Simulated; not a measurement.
# In2Se3: P on a Se site, part 4 of 4

Aim: put P on a Se site into a supercell of In2Se3 (P-1 host), relax it, and see where its spin, its levels and any extra charge sit.

DFT PBE, scalar-relativistic, plane waves, PAW.

### 5 Energy-resolved densities of the defect cell

The input, input.yaml:

```yaml
crystal:
  lattice:
    - [-3.97862, 6.888062, -1.0e-06]
    - [2.002539, 3.472365, 9.864078]
    - [11.923015, 6.888063, 0.0]
  atoms:
    - { symbol: In, position: [0.8130241693, 0.8159447589, 0.462957395] }
    - { symbol: In, position: [0.5301894238, 0.7950732922, 0.2166059165] }
    - { symbol: In, position: [0.3357318513, 0.781886457, 0.4727838856] }
    - { symbol: In, position: [0.0470208058, 0.8262494502, 0.2121894279] }
    - { symbol: In, position: [0.8234045446, 0.82656379, 0.9565727079] }
    - { symbol: In, position: [0.5291725219, 0.7980613778, 0.7153414308] }
    - { symbol: In, position: [0.3376129474, 0.775018827, 0.9750144886] }
    - { symbol: In, position: [0.0381830549, 0.8229044532, 0.7101219615] }
    - { symbol: In, position: [0.9156988185, 0.2197566942, 0.2753869268] }
    - { symbol: In, position: [0.7168523153, 0.1919333328, 0.0316651765] }
    - { symbol: In, position: [0.4436595177, 0.1828230657, 0.2873144989] }
    - { symbol: In, position: [0.2086905647, 0.1712256867, 0.0408432943] }
    - { symbol: In, position: [0.907196399, 0.2295910742, 0.7688678392] }
    - { symbol: In, position: [0.7193978377, 0.211103139, 0.5290829678] }
    - { symbol: In, position: [0.4361273672, 0.1829571482, 0.7858914866] }
    - { symbol: In, position: [0.2116438819, 0.1781891266, 0.5377800921] }
    - { symbol: P, position: [-0.0468259355, -0.005002248, 0.0256279742], spin: 0.27 }
    - { symbol: Se, position: [0.457258403, -0.012653327, -0.008699645], spin: 0.03 }
    - { symbol: Se, position: [-0.0296223223, 0.0086804681, 0.5135325416] }
    - { symbol: Se, position: [0.7742180808, 0.0104677014, 0.270340653], spin: 0.01 }
    - { symbol: Se, position: [0.4679211415, -0.0106560231, 0.4919919056], spin: 0.01 }
    - { symbol: Se, position: [0.2822134396, -0.0079759635, 0.2426155597], spin: 0.01 }
    - { symbol: Se, position: [0.779635522, 0.0179883978, 0.7583041247] }
    - { symbol: Se, position: [0.2798883156, -0.0047423246, 0.7389917], spin: 0.01 }
    - { symbol: Se, position: [0.9300477402, 0.3364259458, 0.075949458], spin: 0.04 }
    - { symbol: Se, position: [0.4296600384, 0.3136968094, 0.0820549021], spin: 0.01 }
    - { symbol: Se, position: [0.9345430173, 0.3503954118, 0.5723883741], spin: 0.01 }
    - { symbol: Se, position: [0.6324373187, 0.3448806332, 0.3306729308] }
    - { symbol: Se, position: [0.4268111719, 0.321601255, 0.5823617895] }
    - { symbol: Se, position: [0.1534211137, 0.322046735, 0.3353411831] }
    - { symbol: Se, position: [0.6259475799, 0.3408983133, 0.8337030579], spin: 0.01 }
    - { symbol: Se, position: [0.147585875, 0.3186623322, 0.8387236032], spin: 0.03 }
    - { symbol: Se, position: [0.8261690393, 0.6879191092, 0.1629468071], spin: 0.17 }
    - { symbol: Se, position: [0.3198720404, 0.6532489331, 0.173542486], spin: 0.01 }
    - { symbol: Se, position: [0.8215178487, 0.6809746192, 0.6659998898] }
    - { symbol: Se, position: [0.6185342694, 0.6599368656, 0.4159311107] }
    - { symbol: Se, position: [0.315909325, 0.6585066211, 0.6715170919] }
    - { symbol: Se, position: [0.09934081, 0.6778647058, 0.4112462262], spin: 0.01 }
    - { symbol: Se, position: [0.6269067643, 0.6676900839, 0.9144057235] }
    - { symbol: Se, position: [0.1016466737, 0.6747651276, 0.91049101] }
magnetization:
  spin_polarized: true
basis:
  ecutwfc: 420
  fft_grid_basis: typed
kpoints:
  mp_grid: { grid: [2, 1, 1] }
hamiltonian:
  xc: pbe
  pseudopotentials: { kind: paw }
scf:
  occupations: { method: gaussian, width: 0.05 }
  n_extra_bands: 15
output:
  forces: true
  stress: false
  eigenvalues: true
  bader: false
  write_density: false
  volumetric_format: npy
  populations: true
  band_densities:
    - { e_range: [-0.71, -0.1] }
    - { e_range: [0.1, 0.71] }
    - { e_range: [0.08, 0.24] }
  dos:
    e_range: [-30, 8]
    de: 0.02
    method: { smearing: { sigma: 0.03, scheme: gaussian } }
    projected: { site_lists: { In: [In], P: [P], Se: [Se] } }
checkpoint:
  read: start.run
  write: ck
  compress: false
  write_wavefunctions: false
  write_every: 100000
```

Command:

```
$ dft run input.yaml --threads 8 --pin off --max-ram 16384MiB --backend cpu --events-out ev --progress --plain --runs-dir out
```

What it wrote (excerpt; [...] marks lines left out):

```text
Warning: the band count 306 (scf.n_extra_bands) hosts the net moment |M| = 0.6300 μB (N_el = 581) but caps the reachable moment at 2·n_bands − N_el = 31.0000 μB, below the 349 bands that the automatic rule leaves for it — a moment growing past the seed, or the majority channel's smearing [...]
Warning: checkpoint.read: spin seed differs: saved c484b61c88ba…, current 7d48479cbf14…; the loaded state replaces the seed-built initial guess (but the starting_ns of a DFT+U solve that opens without the state's occupation matrices), so the run may converge into the producing seed's [...]
Warning: RAYON_NUM_THREADS=8 ignored (pool sized by the plan → 8); use --threads N
[...]
    28     Se     16.2011     0.0021
    29     Se     16.1988     0.0005
    30     Se     16.1960     0.0090
    31     Se     16.1910     0.0525
    32     Se     16.1496     0.2732
    33     Se     16.2110     0.0122
    34     Se     16.1945     0.0023
    35     Se     16.2046     0.0006
    36     Se     16.2050     0.0058
    37     Se     16.1847     0.0089
    38     Se     16.1934     0.0054
    39     Se     16.1940     0.0022
  spilling = 0.001887 (of n_electrons = 581.000000)
--- Band densities, each state counted as filled ---
  window                                       electrons  max residual (eV)  cut levels
  e_range: [-0.71, -0.1]           10.500000 + 10.500000             2.0e-6           0
  e_range: [0.1, 0.71]               0.000000 + 1.000000             2.2e-6           0
  e_range: [0.08, 0.24]              0.000000 + 1.000000             2.2e-6           0
```

Run time: 85 s. Hardware: 8 threads of Arm Neoverse V2, shared host; peak memory 7.1 GiB.

A state near the Fermi level.

- The state is partly localised: about 40 % lies on the atoms within 3.2 Å of the site, which are 10 % of all atoms; the largest shares are on the P atom at the site (35 %), one Se atom 3.9 Å from the site (25 %) and two Se atoms 4.0 Å from the site (10 % together).
- Its character is Se 4p (55 %) and P 3p (35 %).
- The window holds 1 spin-orbital, empty, all of one spin.
- The perfect supercell's gap is 0.2 eV at this level.

### 6 The defect with charge -1

The input, input.yaml:

```yaml
crystal:
  lattice:
    - [-3.97862, 6.888062, -1.0e-06]
    - [2.002539, 3.472365, 9.864078]
    - [11.923015, 6.888063, 0.0]
  atoms:
    - { symbol: In, position: [0.8130241693, 0.8159447589, 0.462957395] }
    - { symbol: In, position: [0.5301894238, 0.7950732922, 0.2166059165] }
    - { symbol: In, position: [0.3357318513, 0.781886457, 0.4727838856] }
    - { symbol: In, position: [0.0470208058, 0.8262494502, 0.2121894279], spin: 0.2 }
    - { symbol: In, position: [0.8234045446, 0.82656379, 0.9565727079], spin: 0.2 }
    - { symbol: In, position: [0.5291725219, 0.7980613778, 0.7153414308] }
    - { symbol: In, position: [0.3376129474, 0.775018827, 0.9750144886], spin: 0.2 }
    - { symbol: In, position: [0.0381830549, 0.8229044532, 0.7101219615] }
    - { symbol: In, position: [0.9156988185, 0.2197566942, 0.2753869268] }
    - { symbol: In, position: [0.7168523153, 0.1919333328, 0.0316651765], spin: 0.2 }
    - { symbol: In, position: [0.4436595177, 0.1828230657, 0.2873144989] }
    - { symbol: In, position: [0.2086905647, 0.1712256867, 0.0408432943], spin: 0.2 }
    - { symbol: In, position: [0.907196399, 0.2295910742, 0.7688678392], spin: 0.2 }
    - { symbol: In, position: [0.7193978377, 0.211103139, 0.5290829678] }
    - { symbol: In, position: [0.4361273672, 0.1829571482, 0.7858914866] }
    - { symbol: In, position: [0.2116438819, 0.1781891266, 0.5377800921] }
    - { symbol: P, position: [-0.0468259355, -0.005002248, 0.0256279742], spin: 0.27 }
    - { symbol: Se, position: [0.457258403, -0.012653327, -0.008699645] }
    - { symbol: Se, position: [-0.0296223223, 0.0086804681, 0.5135325416] }
    - { symbol: Se, position: [0.7742180808, 0.0104677014, 0.270340653] }
    - { symbol: Se, position: [0.4679211415, -0.0106560231, 0.4919919056] }
    - { symbol: Se, position: [0.2822134396, -0.0079759635, 0.2426155597] }
    - { symbol: Se, position: [0.779635522, 0.0179883978, 0.7583041247] }
    - { symbol: Se, position: [0.2798883156, -0.0047423246, 0.7389917] }
    - { symbol: Se, position: [0.9300477402, 0.3364259458, 0.075949458] }
    - { symbol: Se, position: [0.4296600384, 0.3136968094, 0.0820549021] }
    - { symbol: Se, position: [0.9345430173, 0.3503954118, 0.5723883741] }
    - { symbol: Se, position: [0.6324373187, 0.3448806332, 0.3306729308] }
    - { symbol: Se, position: [0.4268111719, 0.321601255, 0.5823617895] }
    - { symbol: Se, position: [0.1534211137, 0.322046735, 0.3353411831] }
    - { symbol: Se, position: [0.6259475799, 0.3408983133, 0.8337030579] }
    - { symbol: Se, position: [0.147585875, 0.3186623322, 0.8387236032] }
    - { symbol: Se, position: [0.8261690393, 0.6879191092, 0.1629468071], spin: 0.17 }
    - { symbol: Se, position: [0.3198720404, 0.6532489331, 0.173542486] }
    - { symbol: Se, position: [0.8215178487, 0.6809746192, 0.6659998898] }
    - { symbol: Se, position: [0.6185342694, 0.6599368656, 0.4159311107] }
    - { symbol: Se, position: [0.315909325, 0.6585066211, 0.6715170919] }
    - { symbol: Se, position: [0.09934081, 0.6778647058, 0.4112462262] }
    - { symbol: Se, position: [0.6269067643, 0.6676900839, 0.9144057235] }
    - { symbol: Se, position: [0.1016466737, 0.6747651276, 0.91049101] }
magnetization:
  spin_polarized: true
total_charge: -1
basis:
  ecutwfc: 420
  fft_grid_basis: typed
kpoints:
  mp_grid: { grid: [2, 1, 1] }
hamiltonian:
  xc: pbe
  pseudopotentials: { kind: paw }
scf:
  occupations: { method: gaussian, width: 0.05 }
output:
  forces: true
  stress: false
  eigenvalues: true
  bader: true
  write_density: true
  volumetric_format: npy
  populations: true
```

Command:

```
$ dft run input.yaml --threads 8 --pin off --max-ram 16384MiB --backend cpu --events-out ev --progress --plain --runs-dir out
```

What it wrote (excerpt; [...] marks lines left out):

```text
Warning: RAYON_NUM_THREADS=8 ignored (pool sized by the plan → 8); use --threads N
[...]
Pseudopotentials: kind: paw
Pseudopotential: In, paw, valence charge 13, recommended cutoff 420 eV (normal), In.paw
Pseudopotential: P, paw, valence charge 5, recommended cutoff 420 eV (normal), P.paw
Pseudopotential: Se, paw, valence charge 16, recommended cutoff 420 eV (normal), Se.paw
Functional definition: PBE
[...]
Crystal: 40 atoms, lattice volume = 1080.427 Å³
[...]
WARN: the starting moments were not kept: the SCF closed with an absolute magnetisation of 5.9e-5 μB, where they sum to 1.64 μB in size (8 sites). That is at most 0.1 of that sum. Measured as dr2_m measures the in/out step, that magnetisation stands 8.0e-11 eV from none, at or under the [...]
    26     Se     -0.6908     0.0015     0.0000
    27     Se     -0.6798     0.0016     0.0000
    28     Se     -0.6875     0.0015     0.0000
    29     Se     -0.6697     0.0015     0.0000
    30     Se     -0.6943     0.0015     0.0000
    31     Se     -0.6961     0.0015     0.0000
    32     Se     -0.7220     0.0013     0.0000
    33     Se     -0.7067     0.0015     0.0000
    34     Se     -0.6799     0.0016     0.0000
    35     Se     -0.6951     0.0016     0.0000
    36     Se     -0.6911     0.0016     0.0000
    37     Se     -0.6709     0.0016     0.0000
    38     Se     -0.6781     0.0015     0.0000
    39     Se     -0.6752     0.0016     0.0000
  estimated error of the sums over rays = 5.4e-4 e
```

It took 74 s on 8 threads of Arm Neoverse V2, shared host; peak memory 5.6 GiB.

### 7 Outcome

What follows sums up all 4 parts.

| quantity | value |
| --- | --- |
| gap of the perfect supercell on its mesh | 0.25 eV |
| neutral defect | moment 1.00 μB, largest force 0.06 eV/Å |
| charge -1 | moment 0.00 μB, largest force 0.72 eV/Å |

The supercell carries 1.0 μB. The unpaired spin is partly localised: about 45 % lies on the atoms within 3.2 Å of the site, which are 10 % of all atoms; the largest shares are on the P atom at the site (45 %), one Se atom 3.9 Å from the site (25 %) and two Se atoms 4.0 Å from the site (10 % together). The state is partly localised: about 40 % lies on the atoms within 3.2 Å of the site, which are 10 % of all atoms; the largest shares are on the P atom at the site (35 %), one Se atom 3.9 Å from the site (25 %) and two Se atoms 4.0 Å from the site (10 % together). Its character is Se 4p (55 %) and P 3p (35 %). The supercell is small: defect states overlap with their copies. A semilocal functional narrows the host's gap and tends to spread defect states.

The cell is layered and no dispersion term is used, so the spacing and stiffness across the layers are uncertain.
